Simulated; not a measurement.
# Be: stress in a strained cell

Aim: deform Be (zz strain of -3 %) and compute stress, forces and field gradients with LAPW, PAW and all-electron datasets made for the crystal.

Method: DFT PBE, scalar-relativistic.

### 1 The starting structure

It takes space group P4_2/mnm (No. 136, tetragonal). Conventional cell: a = 3.747 Å, b = 3.747 Å, c = 2.281 Å, α = 90.00°, β = 90.00°, γ = 90.00°. Around Be (site symmetry m2m) lie 11 Be at 2.15 to 2.28 Å.

As a file:

```xyz
4
Lattice="3.7468 0.0000 0.0000 0.0000 3.7468 0.0000 0.0000 0.0000 2.2813" Properties=species:S:1:pos:R:3 pbc="T T T"
Be    1.1143    1.1143    0.0000
Be    2.6325    2.6325    0.0000
Be    0.7591    2.9877    1.1406
Be    2.9877    0.7591    1.1406
```

Atoms are numbered in the order of the input: Be1, Be2, Be3, Be4.

### 2 The deformed structure

Space group P4_2/mnm before, P4_2/mnm after.

### 3 LAPW, all electrons

The input, input.yaml:

```yaml
crystal:
  lattice:
    - [3.746814, 0.0, 0.0]
    - [0.0, 3.746814, 0.0]
    - [0.0, 0.0, 2.2128416]
  atoms:
    - { symbol: Be, position: [0.297408, 0.297408, 0.0] }
    - { symbol: Be, position: [0.702592, 0.702592, 0.0] }
    - { symbol: Be, position: [0.202592, 0.797408, 0.5] }
    - { symbol: Be, position: [0.797408, 0.202592, 0.5] }
kpoints:
  mp_grid: { grid: [9, 9, 14] }
  band_path:
    path:
      - [0.0, 0.0, 0.0]
      - [0.0, 0.5, 0.0]
      - [0.5, 0.5, 0.0]
      - [0.0, 0.0, 0.0]
      - [0.0, 0.0, 0.5]
      - [0.0, 0.5, 0.5]
      - [0.5, 0.5, 0.5]
      - [0.0, 0.0, 0.5]
      - [0.0, 0.5, 0.0]
    npoints: 5
scf:
  occupations: { method: fermi_dirac, width: 0.05 }
hamiltonian:
  xc: pbe
  pseudopotentials: { kind: all_electron, lapw: { basis_error: 0.001 } }
output:
  forces: true
  stress: true
  eigenvalues: true
```

Command:

```bash
$ dft run input.yaml --threads 1 --pin off --max-ram 6144MiB --backend cpu --events-out ev --progress --plain --runs-dir out
```

What it wrote, shortened:

```text
LAPW: plane waves up to 6.441 Å⁻¹, error target 1.0e-3 eV per atom; small_component_spin mean_spin; Be in spheres of 1.073 Å, 4 of its electrons in bands, Dirac shells []
[...]
Pseudopotentials: kind: all_electron
Pseudopotential: Be, LAPW, valence charge 4, Koelling and Harmon's equation, gaussian nucleus
Functional definition: PBE
[...]
Crystal: 4 atoms, lattice volume = 31.065 Å³
Basis set: ecut = 158.07501266144064 eV, 137 PW (Γ), exchange–correlation at level 2
Bands: 12, of which v1, the nominal top of the filled ones, is band 8 counted from 1 (7 counted from 0)
Symmetry: 16 space group operations
Space group: P42/mnm (ITA 136), of the structure as read, at distance tolerance 3.1e-5 Å
k-points: 120 of 1134
[...]
SCF iter   1: F=—  HF=-1607.456232 eV  |F-HF|=—  |Δ(HF+E_count)|=         —  Δρ=1.51e-2  dr2=6.89e-2  ethr=4.32e-4  ⟨swp⟩=2.8  Hψ=13315  notcnv=0
[...]
the basis was enlarged: its passes take 102.7 KiB over the memory plan, 1 of 1 planned eigensolver slots
SCF iter   5: F=-1607.416368 eV  HF=-1607.416368 eV  |F-HF|=2.99e-9  |Δ(HF+E_count)|=   1.91e-7  Δρ=1.98e-6  dr2=6.48e-10  ethr=1.22e-8  ⟨swp⟩=2.0  Hψ=3375  notcnv=0
[...]
NSCF: frozen V_eff on 41 k-points
SCF converged after 5 iterations
Free energy (F): -1607.416368 eV
[...]
E sigma→0 (E₀):  -1607.414302 eV
Entropy (-TS):   -0.004132 eV (-1.033 meV/atom)
Fermi energy:    8.609632 eV
[...]
--- Forces (eV/Å), atoms counted from 1 ---
  atom   1  Be     0.07621072     0.07621072     0.00000000
  atom   2  Be    -0.07621072    -0.07621072     0.00000000
  atom   3  Be    -0.07621072     0.07621072     0.00000000
  atom   4  Be     0.07621072    -0.07621072     0.00000000
[...]
--- Stress (GPa, compression-positive) ---
        2.305426       0.000000       0.000000
        0.000000       2.305426       0.000000
        0.000000       0.000000       7.720417
  P = ⅓ Tr σ = 4.1104 GPa (41.104 kbar)
--- Band table (eV; the first three rows and the last of 120) ---
  k-point 0: bands = ["-91.2262", "-91.1998", "-91.1998", "-91.1881", "-2.6536", "3.4481", "4.0342", "7.4474", "7.4474", "13.2782", "13.2782", "15.9026"]
[...]
```

Wall time 6.4 s (1 thread of Intel Xeon Platinum 8375C at 2.90GHz (Ice Lake), shared host); peak memory 0.3 GiB.

Result: pressure 4.11 GPa; no gap; largest force 0.108 eV/Å.

### 4 PAW with frozen cores

The input, input.yaml:

```yaml
crystal:
  lattice:
    - [3.746814, 0.0, 0.0]
    - [0.0, 3.746814, 0.0]
    - [0.0, 0.0, 2.2128416]
  atoms:
    - { symbol: Be, position: [0.297408, 0.297408, 0.0] }
    - { symbol: Be, position: [0.702592, 0.702592, 0.0] }
    - { symbol: Be, position: [0.202592, 0.797408, 0.5] }
    - { symbol: Be, position: [0.797408, 0.202592, 0.5] }
kpoints:
  mp_grid: { grid: [9, 9, 14] }
scf:
  occupations: { method: fermi_dirac, width: 0.05 }
hamiltonian:
  xc: pbe
  pseudopotentials: { kind: paw }
output:
  forces: true
  stress: true
  eigenvalues: true
  efg: { contact_densities: true }
```

Command:

```bash
$ dft run input.yaml --threads 1 --pin off --max-ram 6144MiB --backend cpu --events-out ev --progress --plain --runs-dir out
```

What it wrote, shortened:

```text
[...]
Pseudopotentials: kind: paw
Pseudopotential: Be, paw, valence charge 2, recommended cutoff 420 eV (normal)
[... 1 set-up line as earlier in the session ...]
[...]
Crystal: 4 atoms, lattice volume = 31.065 Å³
Basis set: ecut = 420 eV, 615 PW (Γ), exchange–correlation on 54×54×30 points (8 copies of the dense FFT grid, shifted against one another)
Bands: 8, of which v1, the nominal top of the filled ones, is band 4 counted from 1 (3 counted from 0)
[... 2 set-up lines as earlier in the session ...]
k-points: 120 of 1134
[...]
SCF iter   1: F=—  HF=-370.824400 eV  |F-HF|=—  |Δ(HF+E_count)|=         —  Δρ=1.75e-3  dr2=6.09e-4  ethr=1.77e-3  ⟨swp⟩=5.8  Hψ=7122  notcnv=0
[...]
        2.342461       0.000000       0.000000
        0.000000       2.342461       0.000000
        0.000000       0.000000       7.752032
  P = ⅓ Tr σ = 4.1457 GPa (41.457 kbar)
--- PAW observables at the nuclei: V_zz in 10²¹ V/m², potentials from the cell's mean, atoms counted from 1 ---
  atom   1  Be V_zz =    +0.158605   η = 0.0176   by run symmetry: allowed
            electrostatic potential = -242.896351 V   contact ρ = 238.627724 e/Å³
  atom   2  Be V_zz =    +0.158605   η = 0.0176   by run symmetry: allowed
            electrostatic potential = -242.896351 V   contact ρ = 238.627724 e/Å³
  atom   3  Be V_zz =    +0.158605   η = 0.0176   by run symmetry: allowed
            electrostatic potential = -242.896351 V   contact ρ = 238.627724 e/Å³
  atom   4  Be V_zz =    +0.158605   η = 0.0176   by run symmetry: allowed
            electrostatic potential = -242.896351 V   contact ρ = 238.627724 e/Å³
--- Band table (eV; the first three rows and the last of 120) ---
  k-point 0: bands = ["-3.1530", "2.9497", "3.5356", "6.9488", "6.9488", "12.7764", "12.7764", "15.4016"]
[...]
```

Wall time 1.9 s (1 thread of Intel Xeon Platinum 8375C at 2.90GHz (Ice Lake), shared host); peak memory 0.35 GiB.

Result: pressure 4.15 GPa; no gap; largest force 0.108 eV/Å; Vzz Be1 0.16 (η = 0.02) (10²¹ V/m²).

### 5 All-electron PAW on datasets made for the crystal

input.yaml: that of step 4 with these lines changed.

```diff
@@ -16,3 +16,3 @@
   xc: pbe
-  pseudopotentials: { kind: paw }
+  pseudopotentials: { kind: all_electron, datasets: crystal }
 output:
```

Command:

```bash
$ dft run input.yaml --threads 1 --pin off --max-ram 6144MiB --backend cpu --events-out ev --progress --plain --runs-dir out
```

What it wrote, shortened:

```text
[...]
band count auto-derived: 9 (N_el = 8.0; filled up to band 4; 8 by the electrons, moments and atoms)
[...]
[... 1 set-up line as earlier in the session ...]
Pseudopotential: Be, paw, valence charge 2, recommended cutoff 240 eV (normal), Koelling and Harmon's equation, gaussian nucleus
[... 1 set-up line as earlier in the session ...]
[...]
Crystal: 4 atoms, lattice volume = 31.065 Å³
Basis set: ecut = 240 eV, 265 PW (Γ), exchange–correlation on 40×40×24 points (8 copies of the dense FFT grid, shifted against one another)
Bands: 9, of which v1, the nominal top of the filled ones, is band 4 counted from 1 (3 counted from 0)
[... 2 set-up lines as earlier in the session ...]
k-points: 120 of 1134
[...]
SCF iter   1: F=—  HF=-1606.864688 eV  |F-HF|=—  |Δ(HF+E_count)|=         —  Δρ=2.46e-2  dr2=1.06e-1  ethr=1.31e-3  ⟨swp⟩=3.8  Hψ=7422  notcnv=0
[...]
        2.299886       0.000000       0.000000
        0.000000       2.299886       0.000000
        0.000000       0.000000       7.707458
  P = ⅓ Tr σ = 4.1024 GPa (41.024 kbar)
--- PAW observables at the nuclei: V_zz in 10²¹ V/m², potentials from the cell's mean, atoms counted from 1 ---
  atom   1  Be V_zz =    +0.162783   η = 0.0108   by run symmetry: allowed
            electrostatic potential = -242.888442 V   contact ρ = 238.659638 e/Å³
  atom   2  Be V_zz =    +0.162783   η = 0.0108   by run symmetry: allowed
            electrostatic potential = -242.888442 V   contact ρ = 238.659638 e/Å³
  atom   3  Be V_zz =    +0.162783   η = 0.0108   by run symmetry: allowed
            electrostatic potential = -242.888442 V   contact ρ = 238.659638 e/Å³
  atom   4  Be V_zz =    +0.162783   η = 0.0108   by run symmetry: allowed
            electrostatic potential = -242.888442 V   contact ρ = 238.659638 e/Å³
--- Band table (eV; the first three rows and the last of 120) ---
  k-point 0: bands = ["-2.6537", "3.4481", "4.0340", "7.4473", "7.4473", "13.2778", "13.2778"]
[...]
```

Run time: 4.6 s. Hardware: 1 thread of Intel Xeon Platinum 8375C at 2.90GHz (Ice Lake), shared host; peak memory 0.36 GiB.

Read from it: pressure 4.10 GPa; no gap; largest force 0.108 eV/Å; Vzz Be1 0.16 (η = 0.01) (10²¹ V/m²).

### 6 Stress and forces compared

Stress (GPa, compression positive):

| method | xx | yy | zz | yz | xz | xy |
| --- | --- | --- | --- | --- | --- | --- |
| LAPW | 2.31 | 2.31 | 7.72 | 0.00 | 0.00 | 0.00 |
| PAW | 2.34 | 2.34 | 7.75 | 0.00 | 0.00 | 0.00 |
| crystal datasets | 2.30 | 2.30 | 7.71 | 0.00 | 0.00 | 0.00 |

Forces (eV/Å):

| atom | LAPW x | LAPW y | LAPW z | PAW x | PAW y | PAW z | crystal datasets x | crystal datasets y | crystal datasets z |
| --- | --- | --- | --- | --- | --- | --- | --- | --- | --- |
| Be1 | 0.076 | 0.076 | 0.000 | 0.076 | 0.076 | 0.000 | 0.076 | 0.076 | 0.000 |
| Be2 | -0.076 | -0.076 | 0.000 | -0.076 | -0.076 | 0.000 | -0.076 | -0.076 | 0.000 |
| Be3 | -0.076 | 0.076 | 0.000 | -0.076 | 0.076 | 0.000 | -0.076 | 0.076 | 0.000 |
| Be4 | 0.076 | -0.076 | 0.000 | 0.076 | -0.076 | 0.000 | 0.076 | -0.076 | 0.000 |

```
          method  pressure (GPa)  largest force (eV/Å)  Vzz Be1 (10²¹ V/m²)  SCF cycles, all passes
            LAPW            4.11                 0.108                    –                       5
             PAW            4.15                 0.108                 0.16                       6
crystal datasets            4.10                 0.108                 0.16                       5
```

### 7 Summary of results

```
                                 quantity                                           value
                                 pressure  LAPW 4.11, PAW 4.15, crystal datasets 4.10 GPa
largest shear or deviatoric stress (LAPW)                                        3.61 GPa
```

In words: The largest part of the stress beyond the pressure is 3.61 GPa in size, in the zz component; the atoms are carried along and not relaxed. No run of the undeformed cell stands beside it, so the pressure holds what the given cell had before the change. PAW: stress within 0.04 GPa of LAPW, forces within 1 meV/Å. Crystal datasets: stress within 0.01 GPa of LAPW, forces within 1 meV/Å.
